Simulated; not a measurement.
# Al2Cu: properties at the relaxed cell

This session takes Al2Cu and sets out to relax it again with other functionals.

Computed with an electronic-structure code (DFT PBE, scalar-relativistic, plane waves, PAW, unless a step's input says otherwise).

1 further run of the same task is left out (set aside as unsound or not needed).

## 1. The system as given

Symmetry: Fm-3m, No. 225, cubic system. The conventional cell has a = 5.783 Å, b = 5.783 Å, c = 5.783 Å, α = 90.00°, β = 90.00°, γ = 90.00°. Al (site symmetry -43m) has 4 Cu at 2.50 Å as nearest neighbours. Cu (site symmetry m-3m) is surrounded by 8 Al at 2.50 Å.

Coordinates:

```xyz
3
Lattice="-2.0446 2.0446 2.8912 2.0446 -2.0446 2.8912 2.0446 2.0446 -2.8912" Properties=species:S:1:pos:R:3 pbc="T T T"
Al    0.0000    2.0446    1.4456
Al    2.0446    0.0000    1.4456
Cu    0.0000    0.0000    2.8912
```

It goes back to an entry of the Materials Project, which need not be the stable form.

This cell was relaxed beforehand with the same method: volume 16.12 Å³/atom, gap on the mesh none (metal).

## 2. Relaxing with PBEsol

Input file input.yaml:

```yaml
crystal:
  lattice:
    - [-2.0446280084, 2.0446280084, 2.8912313631]
    - [2.0446280084, -2.0446280084, 2.8912313631]
    - [2.0446280084, 2.0446280084, -2.8912313631]
  atoms:
    - { symbol: Al, position: [0.75, 0.25, 0.5] }
    - { symbol: Al, position: [0.25, 0.75, 0.5] }
    - { symbol: Cu, position: [0.5, 0.5, 0.0] }
basis:
  ecutwfc: 420
kpoints:
  mp_grid: { grid: [14, 14, 14] }
hamiltonian:
  xc: pbesol
scf:
  occupations: { method: gaussian, width: 0.1 }
output:
  forces: true
  stress: true
  eigenvalues: true
relax:
  adjacent_minimum: "off"
  f_tol: 0.005
  max_steps: 50
  cell: { stress_tol: 0.05 }
```

Started as:

```sh
> dft run input.yaml --threads 1 --pin off --max-ram 2560MiB --backend cpu --events-out ev --progress --plain --runs-dir out
```

Output:

```text
Warning: RAYON_NUM_THREADS=1 ignored (pool sized by the plan → 1); use --threads N
Engine: dft, x86_64-unknown-linux-gnu
Pseudopotentials: kind: paw
Pseudopotential: Al, paw, valence charge 3, recommended cutoff 420 eV (normal), Al.paw
Pseudopotential: Cu, paw, valence charge 19, recommended cutoff 420 eV (normal), Cu.paw
Functional definition: PBEsol
  exchange = pbesol_x
  correlation = pbesol_c
Crystal: 3 atoms, lattice volume = 48.347 Å³
Basis set: ecut = 420 eV, 941 PW (Γ), exchange–correlation on 60×60×60 points (8 copies of the dense FFT grid, shifted against one another)
Bands: 17, of which v1, the nominal top of the filled ones, is band 13 counted from 1 (12 counted from 0)
Symmetry: 16 space group operations
Space group: I4/mmm (ITA 139), of the structure as read, at distance tolerance 3.6e-5 Å
k-points: 244 of 2744
Non-local potential: Al, projectors of the file, l = 0: 2, l = 1: 2, l = 2: 1
Non-local potential: Cu, projectors of the file, l = 0: 3, l = 1: 2, l = 2: 3, l = 3: 1
PAW form: soft (Blöchl's): semilocal exchange-correlation on the pseudo side does not see the compensation charge
PAW frozen core: Al, regenerated for the run's functional, and the local potential with it (the file was generated under x = pbe(κ = 0.804, μ = 0.2195149727645171), c = pbe(β = 0.06672455060314922))
PAW frozen core: Cu, regenerated for the run's functional, and the local potential with it (the file was generated under x = pbe(κ = 0.804, μ = 0.2195149727645171), c = pbe(β = 0.06672455060314922))
PAW one-centre angular grid: Al, 110 points (default); XC on 64 Gauss nodes
PAW one-centre angular grid: Cu, 590 points (default); XC on 64 Gauss nodes
Initial density: superposition of atomic densities (neutral atoms: chi_scale 0, normalization atom), corrected by the library's trained network
Initial wavefunctions: pseudopotential atomic-orbital guess
Functional: x = pbesol(κ = 0.804, μ = 0.12345679012345678), c = pbesol(β = 0.046)
SCF iter   1: F=—  HF=-7638.406504 eV  |F-HF|=—  |Δ(HF+E_count)|=         —  Δρ=7.73e-3  dr2=1.62e-2  ethr=1.77e-3  ⟨swp⟩=5.2  Hψ=20914  notcnv=0
preconditioner: auto → Kerker (q_TF=auto, 2.444 Å⁻¹)  [metal: Δε(μ)=0.026 eV  Ē_g=8.245 eV  σ=0.100 eV  W_gap=0.14  n_scr=14 (ndim 8)  ℏωp=22.0 eV  f_vac=0.002  D(μ)=1.05/eV (n_scr^D=8)]
SCF iter   2: F=—  HF=-7638.403626 eV  |F-HF|=—  |Δ(HF+E_count)|=   2.88e-3  Δρ=1.21e-3  dr2=8.44e-4  ethr=6.47e-5  ⟨swp⟩=2.0  Hψ=8189  notcnv=0  defer=1
SCF iter   3: F=—  HF=-7638.403592 eV  |F-HF|=—  |Δ(HF+E_count)|=   3.37e-5  Δρ=1.01e-3  dr2=5.56e-4  ethr=3.38e-6  ⟨swp⟩=2.1  Hψ=5307  notcnv=0  defer=1
SCF iter   4: F=—  HF=-7638.403661 eV  |F-HF|=—  |Δ(HF+E_count)|=   6.89e-5  Δρ=3.82e-4  dr2=1.09e-4  ethr=2.22e-6  ⟨swp⟩=1.0  Hψ=4074  notcnv=0  defer=1
SCF iter   5: F=—  HF=-7638.403676 eV  |F-HF|=—  |Δ(HF+E_count)|=   1.53e-5  Δρ=6.83e-5  dr2=3.97e-6  ethr=4.37e-7  ⟨swp⟩=1.4  Hψ=4274  notcnv=0  defer=1
SCF iter   6: F=—  HF=-7638.403663 eV  |F-HF|=—  |Δ(HF+E_count)|=   1.30e-5  Δρ=2.97e-5  dr2=5.10e-7  ethr=1.59e-8  ⟨swp⟩=2.6  Hψ=6182  notcnv=0  defer=1
SCF iter   7: F=-7638.403663 eV  HF=-7638.403663 eV  |F-HF|=1.60e-8  |Δ(HF+E_count)|=   1.29e-7  Δρ=3.61e-6  dr2=7.69e-9  ethr=4.00e-10  ⟨swp⟩=4.8  Hψ=14668  notcnv=0
SCF 1 converged in 7 iterations: F = -7638.403663 eV  dr2 = 7.69e-9
relax step   1: F+E_penalty+E_count = -7638.40366288 eV  Δ(F+E_penalty+E_count) = +0.000e0 eV  max|allowed force component| = 5.782e-18 eV/Å  Δτ_max = 0.0000 Å  P = -2.891 GPa  Ω = 48.347 Å³  (7 SCF iters, dr2 threshold 1.00e-7 eV, accepted)
Crystal: 3 atoms, lattice volume = 47.322 Å³
Initial density: handed on by an earlier stage of this run
Initial wavefunctions: those handed on with the density
iter 1 solved again at ethr=9.14e-5 eV; its pass at ethr=3.10e-3 eV (dr2=2.29e-2 eV) is discarded
SCF iter   1: F=—  HF=-7638.419791 eV  |F-HF|=—  |Δ(HF+E_count)|=         —  Δρ=8.02e-3  dr2=2.28e-2  ethr=9.14e-5  ⟨swp⟩=1.0  Hψ=23397  notcnv=0
preconditioner: auto → Kerker (q_TF=auto, 2.453 Å⁻¹)  [metal: Δε(μ)=0.045 eV  Ē_g=8.361 eV  σ=0.100 eV  W_gap=0.25  n_scr=14 (ndim 8)  ℏωp=22.3 eV  f_vac=0.000  D(μ)=1.02/eV (n_scr^D=8)]
SCF iter   2: F=—  HF=-7638.416558 eV  |F-HF|=—  |Δ(HF+E_count)|=   3.23e-3  Δρ=1.10e-3  dr2=7.00e-4  ethr=9.14e-5  ⟨swp⟩=2.3  Hψ=5612  notcnv=0
SCF iter   3: F=—  HF=-7638.416118 eV  |F-HF|=—  |Δ(HF+E_count)|=   4.41e-4  Δρ=1.04e-3  dr2=6.07e-4  ethr=2.80e-6  ⟨swp⟩=2.2  Hψ=6321  notcnv=0
SCF iter   4: F=—  HF=-7638.416018 eV  |F-HF|=—  |Δ(HF+E_count)|=   9.98e-5  Δρ=2.21e-4  dr2=1.41e-5  ethr=2.43e-6  ⟨swp⟩=2.3  Hψ=5524  notcnv=0
SCF iter   5: F=—  HF=-7638.416031 eV  |F-HF|=—  |Δ(HF+E_count)|=   1.35e-5  Δρ=3.28e-5  dr2=7.04e-7  ethr=5.63e-8  ⟨swp⟩=2.0  Hψ=7056  notcnv=0
SCF iter   6: F=-7638.416032 eV  HF=-7638.416032 eV  |F-HF|=2.12e-10  |Δ(HF+E_count)|=   2.07e-7  Δρ=1.35e-5  dr2=1.51e-7  ethr=1.20e-9  ⟨swp⟩=4.7  Hψ=16185  notcnv=0
SCF 2 converged in 6 iterations: F = -7638.416032 eV  dr2 = 1.51e-7
relax step   2: F+E_penalty+E_count = -7638.41603152 eV  Δ(F+E_penalty+E_count) = -1.237e-2 eV  max|allowed force component| = 5.782e-18 eV/Å  Δτ_max = 0.0000 Å  P = -0.819 GPa  Ω = 47.322 Å³  energy of the carried Pulay correction = +3.729e-4 eV  (6 SCF iters, dr2 threshold 3.00e-7 eV, accepted)
Crystal: 3 atoms, lattice volume = 46.929 Å³
iter 1 solved again at ethr=1.41e-5 eV; its pass at ethr=3.10e-3 eV (dr2=3.53e-3 eV) is discarded
SCF iter   1: F=—  HF=-7638.417709 eV  |F-HF|=—  |Δ(HF+E_count)|=         —  Δρ=3.13e-3  dr2=3.45e-3  ethr=1.41e-5  ⟨swp⟩=1.0  Hψ=19752  notcnv=0
preconditioner: auto → Kerker (q_TF=auto, 2.456 Å⁻¹)  [metal: Δε(μ)=0.050 eV  Ē_g=8.452 eV  σ=0.100 eV  W_gap=0.27  n_scr=14 (ndim 8)  ℏωp=22.3 eV  f_vac=0.000  D(μ)=1.02/eV (n_scr^D=8)]
SCF iter   2: F=—  HF=-7638.417212 eV  |F-HF|=—  |Δ(HF+E_count)|=   4.97e-4  Δρ=4.33e-4  dr2=1.05e-4  ethr=1.38e-5  ⟨swp⟩=2.3  Hψ=5274  notcnv=0
SCF iter   3: F=—  HF=-7638.417150 eV  |F-HF|=—  |Δ(HF+E_count)|=   6.24e-5  Δρ=4.12e-4  dr2=9.36e-5  ethr=4.19e-7  ⟨swp⟩=2.4  Hψ=6733  notcnv=0
SCF iter   4: F=—  HF=-7638.417135 eV  |F-HF|=—  |Δ(HF+E_count)|=   1.50e-5  Δρ=9.28e-5  dr2=2.36e-6  ethr=3.74e-7  ⟨swp⟩=2.3  Hψ=5446  notcnv=0
iter 5 did not close the SCF: its close was put off for the readings that it lacked (scf_convergence_deferred on its scf_iter line)
SCF iter   5: F=-7638.417138 eV  HF=-7638.417138 eV  |F-HF|=3.02e-8  |Δ(HF+E_count)|=   2.81e-6  Δρ=1.42e-5  dr2=1.49e-7  ethr=9.43e-9  ⟨swp⟩=2.0  Hψ=7038  notcnv=0
SCF iter   6: F=-7638.417138 eV  HF=-7638.417138 eV  |F-HF|=2.86e-9  |Δ(HF+E_count)|=   4.11e-8  Δρ=5.72e-6  dr2=3.03e-8  ethr=5.98e-10  ⟨swp⟩=2.0  Hψ=14143  notcnv=0
SCF 3 converged in 6 iterations: F = -7638.417138 eV  dr2 = 3.03e-8
relax step   3: F+E_penalty+E_count = -7638.41713769 eV  Δ(F+E_penalty+E_count) = -1.106e-3 eV  max|allowed force component| = 9.252e-18 eV/Å  Δτ_max = 0.0000 Å  P = +0.043 GPa  Ω = 46.929 Å³  energy of the carried Pulay correction = +5.181e-4 eV  (6 SCF iters, dr2 threshold 3.00e-7 eV, accepted)
Initial wavefunctions: pseudopotential atomic-orbital guess (no wavefunctions were taken with the density)
iter 1 solved again at ethr=4.21e-8 eV; its pass at ethr=3.10e-3 eV (dr2=1.05e-5 eV) is discarded
SCF iter   1: F=—  HF=-7638.416674 eV  |F-HF|=—  |Δ(HF+E_count)|=         —  Δρ=3.74e-5  dr2=9.88e-8  ethr=4.21e-8  ⟨swp⟩=3.0  Hψ=31895  notcnv=0
preconditioner: auto → Kerker (q_TF=auto, 2.456 Å⁻¹)  [metal: Δε(μ)=0.047 eV  Ē_g=8.476 eV  σ=0.100 eV  W_gap=0.26  n_scr=14 (ndim 8)  ℏωp=22.3 eV  f_vac=0.000  D(μ)=1.02/eV (n_scr^D=8)]
SCF iter   2: F=—  HF=-7638.416676 eV  |F-HF|=—  |Δ(HF+E_count)|=   1.82e-6  Δρ=1.91e-5  dr2=5.87e-8  ethr=3.95e-10  ⟨swp⟩=2.6  Hψ=7260  notcnv=0
SCF iter   3: F=—  HF=-7638.416676 eV  |F-HF|=—  |Δ(HF+E_count)|=   2.54e-8  Δρ=7.77e-6  dr2=1.22e-8  ethr=2.35e-10  ⟨swp⟩=1.0  Hψ=4148  notcnv=0
SCF iter   4: F=—  HF=-7638.416676 eV  |F-HF|=—  |Δ(HF+E_count)|=   3.27e-9  Δρ=1.31e-6  dr2=1.36e-9  ethr=4.88e-11  ⟨swp⟩=2.0  Hψ=6209  notcnv=0
SCF iter   5: F=—  HF=-7638.416676 eV  |F-HF|=—  |Δ(HF+E_count)|=  1.05e-10  Δρ=8.84e-7  dr2=4.13e-10  ethr=5.43e-12  ⟨swp⟩=2.6  Hψ=6588  notcnv=0
SCF iter   6: F=—  HF=-7638.416676 eV  |F-HF|=—  |Δ(HF+E_count)|=  6.37e-12  Δρ=9.25e-8  dr2=8.25e-12  ethr=1.00e-12  ⟨swp⟩=4.0  Hψ=18638  notcnv=0
SCF iter   7: F=-7638.416676 eV  HF=-7638.416676 eV  |F-HF|=1.82e-12  |Δ(HF+E_count)|=  2.73e-12  Δρ=2.39e-8  dr2=2.68e-13  ethr=1.00e-12  ⟨swp⟩=5.0  Hψ=15525  notcnv=0
SCF 4 converged in 7 iterations: F = -7638.416676 eV  dr2 = 2.68e-13
relax step   4: F+E_penalty+E_count = -7638.41667630 eV  Δ(F+E_penalty+E_count) = +4.614e-4 eV  max|allowed force component| = 2.313e-18 eV/Å  Δτ_max = 0.0000 Å  P = +0.032 GPa  Ω = 46.929 Å³  stress off target by 3.20e-2 GPa  SCF on the basis re-selected at this cell (its energy is not comparable with the rows above)  (7 SCF iters)
basis re-selected at this cell: Δ(F+E_penalty+E_count) = +4.614e-4 eV, ΔP = -0.011 GPa vs the last step (what re-selecting the basis moved, of the pressure what is left beyond the Pulay correction that the steps carried, after the strain that the cell walked since its last selection, with what the two solves' SCF thresholds leave and, on support functions, any second-order correction that the steps lacked; it is no measure of the basis error at this ecutwfc). This SCF's stress stands 3.20e-2 GPa from its target on what of the cell is left free (relax.cell.stress_tol is 5.00e-2 GPa) and its largest allowed force component is 2.31e-18 eV/Å (relax.f_tol is 5.00e-3 eV/Å): within both
SCF converged after 7 iterations
Free energy (F): -7638.416676 eV
Harris-Foulkes:  -7638.416676 eV  (|F-HF|=1.82e-12)
Internal energy: -7638.411580 eV  (E = F + TS)
E sigma→0 (E₀):  -7638.414128 eV
Entropy (-TS):   -0.005096 eV (-1.699 meV/atom)
Fermi energy:    9.372199 eV
--- Per-component energies (eV) ---
  E_band       = -491.023041
  E_kinetic    = 346.918877
  E_local      = -5881.108526  (includes V_loc(G=0)·N_el)
  E_nonlocal   = 403.690882
  E_hartree    = 2629.676183
  E_xc         = -169.340649
  E_vxc        = -175.755188  (∫ρ·V_xc dr)
  E_paw        = -2528.907063  (= ΣΔE_a)
  E_vpaw       = -444.121627  (= ΣTr[D̂ρ^β])
  E_aug_tail   = 0.000227  (compensation charges beyond the density's cutoff)
  E_ewald      = -2439.585990
  E_core_change = 0.244480  (= ΣΔE_core)
  E_smearing   = -0.005096  (= −TS)
  E_closure    = 0.000000  (closes the sum)
  Σ components = -7638.416676   (vs F -7638.416676, Δ=0.00e0)
--- Forces (eV/Å), atoms counted from 1 ---
  atom   1  Al     0.00000000     0.00000000     0.00000000
  atom   2  Al     0.00000000     0.00000000     0.00000000
  atom   3  Cu    -0.00000000     0.00000000    -0.00000000
  max |Σ_I F_I| component: 6.94e-18 eV/Å
--- Stress (GPa, compression-positive) ---
        0.031960       0.000000      -0.000000
        0.000000       0.031960       0.000000
        0.000000       0.000000       0.031696
  P = ⅓ Tr σ = 0.0319 GPa (0.319 kbar)
--- Band table (eV; the first three rows and the last of 244) ---
  k-point 0: bands = ["-104.2051", "-61.7034", "-61.7034", "-61.7034", "-0.9457", "4.7729", "4.7729", "4.7729", "5.3527", "5.3527", "12.2463", "12.2463", "12.2463", "12.3622", "12.3622", "12.3622", "13.7505"]
  k-point 1: bands = ["-104.2051", "-61.7034", "-61.7034", "-61.7034", "-0.8535", "4.7446", "4.7872", "4.7872", "5.3358", "5.3608", "11.1380", "11.1381", "11.8791", "11.9077", "13.5983", "13.5984", "14.3778"]
  k-point 2: bands = ["-104.2051", "-61.7035", "-61.7034", "-61.7034", "-0.5776", "4.6648", "4.8308", "4.8308", "5.2852", "5.3837", "10.1097", "10.1097", "10.9318", "11.2476", "13.3523", "14.9868", "14.9868"]
  k-point 243: bands = ["-104.2051", "-61.7036", "-61.7035", "-61.7035", "3.1881", "3.4532", "4.1922", "5.2882", "5.2882", "5.5184", "5.6157", "7.3619", "7.3619", "9.8008", "10.8735", "18.3850", "20.1088"]
--- Relaxed structure (3 steps of the walk, 3 accepted, 1 SCFs on fresh bases) ---
  F+E_penalty+E_count = -7638.41667630 eV   max|allowed force component| = 2.313e-18 eV/Å   (the final SCF, on the basis selected at the relaxed cell)
  cell:  # Å, volume = 46.9291 Å³
    - [-2.024364508671034, 2.024364508671034, 2.86289176602452]
    - [2.024364508671034, -2.024364508671034, 2.86289176602452]
    - [2.024364508671034, 2.024364508671034, -2.86289176602452]
  atoms:
    - { symbol: Al, position: [0.75, 0.25, 0.5] }
    - { symbol: Al, position: [0.25, 0.75, 0.5] }
    - { symbol: Cu, position: [0.5, 0.5, 7.893488319101675e-36] }
```

It took 35 s on 1 thread of Intel Xeon Platinum 8488C (Sapphire Rapids), shared host; peak memory 0.54 GiB.

Step by step:

| step | E - E(step 1) (eV/cell) | largest force component (eV/Å) | pressure (GPa) | volume (Å³) |
| --- | --- | --- | --- | --- |
| 1 | 0.0000 | 0.0000 | -2.89 | 48.35 |
| 2 | -0.0124 | 0.0000 | -0.82 | 47.32 |
| 3 | -0.0135 | 0.0000 | 0.04 | 46.93 |
| 4 | -0.0130 | 0.0000 | 0.03 | 46.93 |

Step 1 is the start. Step 4 repeats the geometry before it on a plane-wave basis chosen anew for that cell, so its energy need not be comparable with the rows above.

Lengths and angles in the start's conventional setting:

|  | before | after | change |
| --- | --- | --- | --- |
| a (Å) | 5.783 | 5.726 | -1.0 % |
| b (Å) | 5.783 | 5.726 | -1.0 % |
| c (Å) | 5.782 | 5.726 | -1.0 % |
| volume (Å³/atom) | 16.12 | 15.64 | -2.9 % |
| shortest distance (Å) | 2.504 | 2.479 | -1.0 % |
| space group (0.01 Å) | Fm-3m | Fm-3m | same |

(Continued in part 2 of 4.)
